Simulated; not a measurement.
# C3H3F2I: a spread of methods and bases

Aim: run C3H3F2I under a spread of inputs, and see what each costs and gives.

Method: the settings change from run to run; program: unnamed code, Gaussian basis.

### Step 1. The molecule

The structure was relaxed beforehand with PBE0-D4 in a triple-zeta def2 set. I takes a core potential in def2 sets; no spin-orbit term is included.

SMILES `FC(F)/C=C/I`, 9 atoms, charge 0, spin multiplicity 1.

Atoms are counted from 1 here; the program's logs count them from 0.

Bond lengths: F1–C2 1.360 Å, C2–F3 1.354 Å, C2–C4 1.493 Å, C2–H7 1.096 Å, C4–C5 1.321 Å, C4–H8 1.084 Å, C5–I6 2.069 Å, C5–H9 1.082 Å. Angles: F1–C2–F3 107.6°, F1–C2–C4 109.6°, F1–C2–H7 107.3°, F3–C2–C4 111.8°, F3–C2–H7 107.8°, C4–C2–H7 112.6°, C2–C4–C5 122.4°, C2–C4–H8 115.1°, C5–C4–H8 122.4°, C4–C5–I6 123.5°, C4–C5–H9 122.6°, I6–C5–H9 113.9°.

### Step 2. CAM-B3LYP/x2c-TZVPPall

Options: high accuracy.

in.yaml reads:

```yaml
crystal:
  periodic: [false, false, false]
  atoms:
    - {symbol: F, position_ang: [-1.881254, 0.476020, 1.020952]}
    - {symbol: C, position_ang: [-1.155830, -0.274316, 0.148250]}
    - {symbol: F, position_ang: [-0.882363, -1.454191, 0.752600]}
    - {symbol: C, position_ang: [0.090192, 0.458646, -0.225669]}
    - {symbol: C, position_ang: [1.292047, -0.070230, -0.084208]}
    - {symbol: I, position_ang: [3.039948, 0.909740, -0.599204]}
    - {symbol: H, position_ang: [-1.798663, -0.481850, -0.715404]}
    - {symbol: H, position_ang: [-0.064034, 1.453065, -0.629987]}
    - {symbol: H, position_ang: [1.448557, -1.063183, 0.315571]}
basis:
  gaussian: {orbitals: x2c-TZVPPall}
hamiltonian: {xc: {name: CAM-B3LYP}}
accuracy: high
output: {forces: true}
```

Started as:

```console
dft run in.yaml --threads 4 --pin off --events-out ev --progress --plain --max-ram 10444MiB
```

The program printed:

```text
Functional definition: CAM-B3LYP
  name "CAM-B3LYP"
  cite "Yanai, Tew & Handy, Chem. Phys. Lett. 393, 51 (2004) doi:10.1016/j.cplett.2004.06.011"
  cite "Iikura, Tsuneda, Yanai & Hirao, J. Chem. Phys. 115, 3540 (2001) doi:10.1063/1.1383587"
  cite "Becke, Phys. Rev. A 38, 3098 (1988) doi:10.1103/PhysRevA.38.3098"
  cite "Lee, Yang & Parr, Phys. Rev. B 37, 785 (1988) doi:10.1103/PhysRevB.37.785"
  cite "Vosko, Wilk & Nusair, Can. J. Phys. 58, 1200 (1980) doi:10.1139/p80-159"
  parameter alpha = 0.19
  parameter beta = 0.46
  parameter omega = 0.33/bohr
  parameter ac = 0.81
  # Exact exchange under (alpha + beta erf(omega r))/r, Becke's under what is left of 1/r.
  exchange = (1 - alpha - beta)*b88_x + beta*b88_x_sr(omega) + alpha*exact_x + beta*exact_x_lr(omega)
  correlation = (1 - ac)*vwn5_c + ac*lyp_c
4502 factors; integrals over basis functions are off by at most 3.0e-8 eV
570 factors; integrals over basis functions are off by at most 2.5e-9 eV
mean field evaluation 1: about -202235.6763 eV, gradient 4.9e1 eV
mean field evaluation 2: about -202235.4743 eV, gradient 5.1e1 eV
mean field evaluation 4: about -202240.4606 eV, gradient 2.7e0 eV
mean field evaluation 8: about -202240.6441 eV, gradient 3.8e-1 eV
mean field evaluation 16: about -202240.6444 eV, gradient 5.6e-4 eV
mean field -202240.64443982 eV, -7432.2065995311 hartree, gradient 7.7e-8 eV, S^2 0.000000; 0 other end points of the search recorded, 0 dependent functions left out
the calculation of the forces begins
reference -202240.64445885 eV, -7432.2066002305 hartree; 46, 46 occupied and 211, 211 virtual orbitals, 4502 factors
Total energy: -202240.64445885 eV, -7432.2066002305 hartree
Relativity: scalar
Atom 0 at    -1.881254     0.476020     1.020952 Å, force    -0.060796     0.047656     0.086762 eV/Å
Atom 1 at    -1.155830    -0.274316     0.148250 Å, force    -0.042855     0.057281    -0.304480 eV/Å
Atom 2 at    -0.882363    -1.454191     0.752600 Å, force     0.021709    -0.100748     0.072150 eV/Å
Atom 3 at     0.090192     0.458646    -0.225669 Å, force     0.238835    -0.089703     0.033615 eV/Å
Atom 4 at     1.292047    -0.070230    -0.084208 Å, force    -0.292591    -0.003699     0.020704 eV/Å
Atom 5 at     3.039948     0.909740    -0.599204 Å, force     0.126991     0.068693    -0.036103 eV/Å
Atom 6 at    -1.798663    -0.481850    -0.715404 Å, force     0.061062     0.012248     0.122366 eV/Å
Atom 7 at    -0.064034     1.453065    -0.629987 Å, force     0.016113    -0.095669     0.043026 eV/Å
Atom 8 at     1.448557    -1.063183     0.315571 Å, force    -0.068468     0.103941    -0.038041 eV/Å
Dipole moment:     0.035804     0.029282    -0.327256 e Å
```

Wall time 28 s (4 threads of Arm Neoverse V2, shared host); peak memory 2.3 GiB.

Largest force 0.313 eV/Å, dipole 1.59 D.

### Step 3. wB97X-V/STO-3G

This run has a point charge of 0.50 e beside it, relativity set to scalar, high accuracy.

in.yaml, as its differences from that of step 2:

```diff
@@ -13,5 +13,4 @@
 basis:
-  gaussian: {orbitals: x2c-TZVPPall}
-hamiltonian: {xc: {name: CAM-B3LYP}}
+  gaussian: {orbitals: STO-3G, point_charges: [{charge: 0.50, position_ang: [7.842, -0.274, 0.331]}]}
+hamiltonian: {xc: {name: wB97X-V}, pseudopotentials: {relativity: scalar}}
 accuracy: high
-output: {forces: true}
```

Same command.

The program printed:

```text
Functional definition: wB97X-V
  name "wB97X-V"
  cite "Mardirossian & Head-Gordon, Phys. Chem. Chem. Phys. 16, 9904 (2014) doi:10.1039/C3CP54374A"
  cite "Becke, J. Chem. Phys. 107, 8554 (1997) doi:10.1063/1.475007"
  cite "Vydrov & Van Voorhis, J. Chem. Phys. 133, 244103 (2010) doi:10.1063/1.3521275"
  parameter omega = 0.3/bohr
  parameter cx = 0.167
  parameter cx1 = 0.603
  parameter cx2 = 1.194
  parameter css0 = 0.556
  parameter css1 = -0.257
  parameter cos0 = 1.219
  parameter cos1 = -1.850
  parameter b = 6.0
  parameter c = 0.01
  exchange = spin_sum(e_x_unif_sr(omega)*poly(b97_u_x, 1 - cx, cx1, cx2)) + cx*exact_x_sr(omega) + exact_x_lr(omega)
  correlation = spin_sum(e_c_pw_same_spin*poly(b97_u_same, css0, css1))
      + integral(e_c_pw_opposite_spin*poly(b97_u_opposite, cos0, cos1)) + vv10(b, c)
962 factors; integrals over basis functions are off by at most 1.9e-8 eV
255 factors; integrals over basis functions are off by at most 1.7e-9 eV
mean field evaluation 1: about -198529.8696 eV, gradient 3.1e1 eV
mean field evaluation 2: about -198532.3310 eV, gradient 1.9e1 eV
mean field evaluation 4: about -198533.3496 eV, gradient 7.4e-1 eV
mean field evaluation 8: about -198533.3138 eV, gradient 7.7e-3 eV
mean field evaluation 16: about -198533.3138 eV, gradient 1.1e-6 eV
mean field -198533.31379545 eV, -7295.9647112696 hartree, gradient 6.5e-8 eV, S^2 0.000000; 0 other end points of the search recorded, 0 dependent functions left out
reference -198533.31379535 eV, -7295.9647112658 hartree; 46, 46 occupied and 9, 9 virtual orbitals, 962 factors
Total energy: -198533.31379535 eV, -7295.9647112658 hartree
Relativity: scalar
```

Wall time 15 s (4 threads of Arm Neoverse V2, shared host); peak memory 0.47 GiB.

### Step 4. r2SCAN/def2-TZVP

This run has D4 dispersion, relativity set to scalar.

in.yaml, as its differences from that of step 3:

```diff
@@ -13,4 +13,4 @@
 basis:
-  gaussian: {orbitals: STO-3G, point_charges: [{charge: 0.50, position_ang: [7.842, -0.274, 0.331]}]}
-hamiltonian: {xc: {name: wB97X-V}, pseudopotentials: {relativity: scalar}}
-accuracy: high
+  gaussian: {orbitals: def2-TZVP}
+hamiltonian: {xc: {name: r2SCAN}, dispersion: d4, pseudopotentials: {relativity: scalar}}
+output: {forces: true}
```

Same command.

The program printed:

```text
Functional definition: r2SCAN
  name "r2SCAN"
  cite "Furness, Kaplan, Ning, Perdew & Sun, J. Phys. Chem. Lett. 11, 8208 (2020) doi:10.1021/acs.jpclett.0c02405"
  cite "Furness, Kaplan, Ning, Perdew & Sun, J. Phys. Chem. Lett. 11, 9248 (2020) doi:10.1021/acs.jpclett.0c03077"
  parent r2scan
  parameter k0 = 0.174
  parameter k1 = 0.065
  parameter a1 = 4.9479
  exchange = r2scan_x(k0 = k0, k1 = k1, a1 = a1)
  correlation = r2scan_c
1351 factors; their error is unknown
mean field evaluation 1: about -16688.3033 eV, gradient 7.6e1 eV
mean field evaluation 2: about -16651.3105 eV, gradient 1.4e2 eV
mean field evaluation 4: about -16701.9879 eV, gradient 1.3e1 eV
mean field evaluation 8: about -16702.2690 eV, gradient 7.4e-2 eV
mean field evaluation 16: about -16702.2347 eV, gradient 8.2e-4 eV
mean field -16702.23466491 eV, -613.7958027541 hartree, gradient 3.7e-5 eV, S^2 0.000000; 0 other end points of the search recorded, 0 dependent functions left out
the calculation of the forces begins
reference -16702.23467496 eV, -613.7958031237 hartree; 32, 32 occupied and 191, 191 virtual orbitals, 1351 factors
Total energy: -16702.28509411 eV, -613.7976559932 hartree
Relativity: scalar
Atom 0 at    -1.881254     0.476020     1.020952 Å, force    -0.208441     0.220066     0.264931 eV/Å
Atom 1 at    -1.155830    -0.274316     0.148250 Å, force     0.100434     0.081969    -0.402684 eV/Å
Atom 2 at    -0.882363    -1.454191     0.752600 Å, force     0.083577    -0.329122     0.180354 eV/Å
Atom 3 at     0.090192     0.458646    -0.225669 Å, force    -0.119526     0.129783    -0.031334 eV/Å
Atom 4 at     1.292047    -0.070230    -0.084208 Å, force     0.012400    -0.172600     0.073047 eV/Å
Atom 5 at     3.039948     0.909740    -0.599204 Å, force     0.172582     0.080806    -0.043625 eV/Å
Atom 6 at    -1.798663    -0.481850    -0.715404 Å, force    -0.045427    -0.013421    -0.038024 eV/Å
Atom 7 at    -0.064034     1.453065    -0.629987 Å, force    -0.017221     0.011182    -0.004169 eV/Å
Atom 8 at     1.448557    -1.063183     0.315571 Å, force     0.021621    -0.008662     0.001504 eV/Å
Dipole moment:     0.003000     0.018456    -0.298917 e Å
```

Run time: 4.6 s. Hardware: 4 threads of Arm Neoverse V2, shared host; peak memory 0.47 GiB.

Largest force 0.423 eV/Å, dipole 1.44 D.

### Step 5. PBE/def2-TZVPP

Set apart from the defaults: atoms shaken by 0.03 Å, finite nuclei, D4 dispersion.

in.yaml reads:

```yaml
crystal:
  periodic: [false, false, false]
  atoms:
    - {symbol: F, position_ang: [-1.861179, 0.434634, 1.063127]}
    - {symbol: C, position_ang: [-1.122499, -0.281069, 0.109034]}
    - {symbol: F, position_ang: [-0.876475, -1.454438, 0.737854]}
    - {symbol: C, position_ang: [0.098926, 0.480587, -0.190624]}
    - {symbol: C, position_ang: [1.266594, -0.083733, -0.139777]}
    - {symbol: I, position_ang: [3.000234, 0.901685, -0.630768]}
    - {symbol: H, position_ang: [-1.841704, -0.467129, -0.709736]}
    - {symbol: H, position_ang: [-0.079631, 1.443414, -0.567710]}
    - {symbol: H, position_ang: [1.399917, -1.070052, 0.276250]}
basis:
  gaussian: {orbitals: def2-TZVPP, nuclear_model: gaussian}
hamiltonian: {xc: {name: PBE}, dispersion: d4}
output: {forces: true}
```

The command is unchanged.

The program printed:

```text
Functional definition: PBE
  name "PBE"
  cite "Perdew, Burke & Ernzerhof, Phys. Rev. Lett. 77, 3865 (1996) doi:10.1103/PhysRevLett.77.3865"
  parent pbe
  parameter kappa = 0.804
  parameter beta = 0.06672455060314922
  exchange = pbe_x(kappa = kappa, mu = beta*pi^2/3)
  correlation = pbe_c(beta = beta)
1396 factors; their error is unknown
mean field evaluation 1: about -16665.2357 eV, gradient 9.6e1 eV
mean field evaluation 2: about -16506.0943 eV, gradient 2.2e2 eV
mean field evaluation 4: about -16686.5788 eV, gradient 2.9e1 eV
mean field evaluation 8: about -16687.9191 eV, gradient 2.0e-1 eV
mean field evaluation 16: about -16687.8847 eV, gradient 1.1e-3 eV
mean field -16687.88472807 eV, -613.2684523020 hartree, gradient 2.5e-5 eV, S^2 0.000000; 0 other end points of the search recorded, 0 dependent functions left out
the calculation of the forces begins
reference -16687.88476341 eV, -613.2684536007 hartree; 32, 32 occupied and 215, 215 virtual orbitals, 1396 factors
Total energy: -16688.08971745 eV, -613.2759855227 hartree
Atom 0 at    -1.861179     0.434634     1.063127 Å, force    -0.149644     0.462705    -0.191085 eV/Å
Atom 1 at    -1.122499    -0.281069     0.109034 Å, force    -1.354640     0.212512     1.252279 eV/Å
Atom 2 at    -0.876475    -1.454438     0.737854 Å, force     0.432748    -0.969180    -0.154223 eV/Å
Atom 3 at     0.098926     0.480587    -0.190624 Å, force    -1.412585    -0.516630    -0.450628 eV/Å
Atom 4 at     1.266594    -0.083733    -0.139777 Å, force     1.544184    -0.537843     0.478256 eV/Å
Atom 5 at     3.000234     0.901685    -0.630768 Å, force     0.581649     0.207992    -0.143710 eV/Å
Atom 6 at    -1.841704    -0.467129    -0.709736 Å, force     0.349528     0.043751    -0.221475 eV/Å
Atom 7 at    -0.079631     1.443414    -0.567710 Å, force    -0.137613     1.495098    -0.502614 eV/Å
Atom 8 at     1.399917    -1.070052     0.276250 Å, force     0.146374    -0.398405    -0.066802 eV/Å
Dipole moment:     0.064924     0.023618    -0.336037 e Å
```

It took 2.6 s on 4 threads of Arm Neoverse V2, shared host; peak memory 0.47 GiB.

Largest force 1.857 eV/Å, dipole 1.65 D.

[end of part 1 of 2]
